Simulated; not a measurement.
# Ge3Sb2Te6: the cost of one run

Program: an electronic-structure code. Level of theory: DFT PBE, scalar-relativistic, plane waves, PAW. These are calculated values, not measurements.

**1. Starting point**

Symmetry: C2/m, No. 12, monoclinic system. Conventional cell: a = 13.560 Å, b = 6.096 Å, c = 8.572 Å, α = 90.00°, β = 107.95°, γ = 90.00°. Ge (site symmetry m) has 6 Te at 2.92 to 3.09 Å in its first shell of neighbours. Around Ge (site symmetry 2/m) lie 6 Te at 2.97 to 3.05 Å. Around Sb (site symmetry m) lie 6 Te at 3.01 to 3.09 Å. Around Te (site symmetry m) lie 4 Ge at 2.96 to 3.05 Å and 1 Sb at 3.09 Å. Te (site symmetry 2/m) is surrounded by 4 Ge at 3.05 to 3.09 Å and 2 Sb at 3.07 Å. Around Te (site symmetry m) lie 2 Ge at 2.92 to 2.99 Å and 3 Sb at 3.05 to 3.09 Å. Te (site symmetry 2/m) has 2 Sb at 3.01 Å and 2 Ge at 3.07 Å in its first shell of neighbours.

Coordinates:

```
CELL_PARAMETERS angstrom
-2.64222 6.09615 8.15466
-2.64222 -6.09615 8.15466
10.91821 0.00000 8.15466
ATOMIC_POSITIONS crystal
Ge 0.33019 0.83019 0.17136
Ge 0.83019 0.33019 0.17136
Ge 0.33019 0.33019 0.67136
Ge 0.83019 0.83019 0.67136
Ge 0.25000 0.25000 0.00000
Ge 0.75000 0.75000 0.00000
Ge 0.25000 0.75000 0.50000
Ge 0.75000 0.25000 0.50000
Ge 0.16981 0.16981 0.32864
Ge 0.66981 0.66981 0.32864
Ge 0.16981 0.66981 0.82864
Ge 0.66981 0.16981 0.82864
Sb 0.91506 0.91506 0.33291
Sb 0.41506 0.41506 0.33291
Sb 0.91506 0.41506 0.83291
Sb 0.41506 0.91506 0.83291
Sb 0.58494 0.08494 0.16709
Sb 0.08494 0.58494 0.16709
Sb 0.58494 0.58494 0.66709
Sb 0.08494 0.08494 0.66709
Te 0.08821 0.08821 0.16760
Te 0.58821 0.58821 0.16760
Te 0.08821 0.58821 0.66760
Te 0.58821 0.08821 0.66760
Te 0.50000 0.00000 0.00000
Te 0.00000 0.50000 0.00000
Te 0.50000 0.50000 0.50000
Te 0.00000 0.00000 0.50000
Te 0.32949 0.32949 0.16530
Te 0.82949 0.82949 0.16530
Te 0.32949 0.82949 0.66530
Te 0.82949 0.32949 0.66530
Te 0.75000 0.25000 0.00000
Te 0.25000 0.75000 0.00000
Te 0.75000 0.75000 0.50000
Te 0.25000 0.25000 0.50000
Te 0.41179 0.91179 0.33240
Te 0.91179 0.41179 0.33240
Te 0.41179 0.41179 0.83240
Te 0.91179 0.91179 0.83240
Te 0.17051 0.67051 0.33470
Te 0.67051 0.17051 0.33470
Te 0.17051 0.17051 0.83470
Te 0.67051 0.67051 0.83470
```

The runs take a perfect supercell of 44 atoms; the defect goes to fractional position (1.000, 0.583, 0.583).

**2. The perfect supercell**

Input file input.yaml:

```yaml
crystal:
  lattice:
    - [-2.642225, 6.09615, 8.154663]
    - [-2.642225, -6.09615, 8.154663]
    - [10.918211, 0.0, 8.154663]
  atoms:
    - { symbol: Ge, position: [0.330194, 0.830194, 0.171357] }
    - { symbol: Ge, position: [0.830194, 0.330194, 0.171357] }
    - { symbol: Ge, position: [0.330194, 0.330194, 0.671357] }
    - { symbol: Ge, position: [0.830194, 0.830194, 0.671357] }
    - { symbol: Ge, position: [0.25, 0.25, 0.0] }
    - { symbol: Ge, position: [0.75, 0.75, 0.0] }
    - { symbol: Ge, position: [0.25, 0.75, 0.5] }
    - { symbol: Ge, position: [0.75, 0.25, 0.5] }
    - { symbol: Ge, position: [0.169806, 0.169806, 0.328643] }
    - { symbol: Ge, position: [0.669806, 0.669806, 0.328643] }
    - { symbol: Ge, position: [0.169806, 0.669806, 0.828643] }
    - { symbol: Ge, position: [0.669806, 0.169806, 0.828643] }
    - { symbol: Sb, position: [0.915061, 0.915061, 0.332908] }
    - { symbol: Sb, position: [0.415061, 0.415061, 0.332908] }
    - { symbol: Sb, position: [0.915061, 0.415061, 0.832908] }
    - { symbol: Sb, position: [0.415061, 0.915061, 0.832908] }
    - { symbol: Sb, position: [0.584939, 0.084939, 0.167092] }
    - { symbol: Sb, position: [0.084939, 0.584939, 0.167092] }
    - { symbol: Sb, position: [0.584939, 0.584939, 0.667092] }
    - { symbol: Sb, position: [0.084939, 0.084939, 0.667092] }
    - { symbol: Te, position: [0.088212, 0.088212, 0.167599] }
    - { symbol: Te, position: [0.588212, 0.588212, 0.167599] }
    - { symbol: Te, position: [0.088212, 0.588212, 0.667599] }
    - { symbol: Te, position: [0.588212, 0.088212, 0.667599] }
    - { symbol: Te, position: [0.5, 0.0, 0.0] }
    - { symbol: Te, position: [0.0, 0.5, 0.0] }
    - { symbol: Te, position: [0.5, 0.5, 0.5] }
    - { symbol: Te, position: [0.0, 0.0, 0.5] }
    - { symbol: Te, position: [0.329489, 0.329489, 0.165301] }
    - { symbol: Te, position: [0.829489, 0.829489, 0.165301] }
    - { symbol: Te, position: [0.329489, 0.829489, 0.665301] }
    - { symbol: Te, position: [0.829489, 0.329489, 0.665301] }
    - { symbol: Te, position: [0.75, 0.25, 0.0] }
    - { symbol: Te, position: [0.25, 0.75, 0.0] }
    - { symbol: Te, position: [0.75, 0.75, 0.5] }
    - { symbol: Te, position: [0.25, 0.25, 0.5] }
    - { symbol: Te, position: [0.411788, 0.911788, 0.332401] }
    - { symbol: Te, position: [0.911788, 0.411788, 0.332401] }
    - { symbol: Te, position: [0.411788, 0.411788, 0.832401] }
    - { symbol: Te, position: [0.911788, 0.911788, 0.832401] }
    - { symbol: Te, position: [0.170511, 0.67051, 0.334699] }
    - { symbol: Te, position: [0.67051, 0.170511, 0.334699] }
    - { symbol: Te, position: [0.17051, 0.17051, 0.834699] }
    - { symbol: Te, position: [0.670511, 0.670511, 0.834699] }
basis:
  ecutwfc: 420
  fft_grid_basis: typed
kpoints:
  mp_grid: { grid: [1, 1, 1] }
hamiltonian:
  xc: pbe
  pseudopotentials: { kind: paw }
scf:
  occupations: { method: gaussian, width: 0.05 }
output:
  forces: true
  stress: false
  eigenvalues: true
  bader: false
  write_density: true
  volumetric_format: npy
```

Command:

```
$ dft run input.yaml --threads 8 --pin off --max-ram 16384MiB --backend cpu --events-out ev --progress --plain --runs-dir out
```

What time and memory should one allow on 8 threads of Arm Neoverse V2, shared host?

About 7.1 s, with a peak of 1.9 GiB.
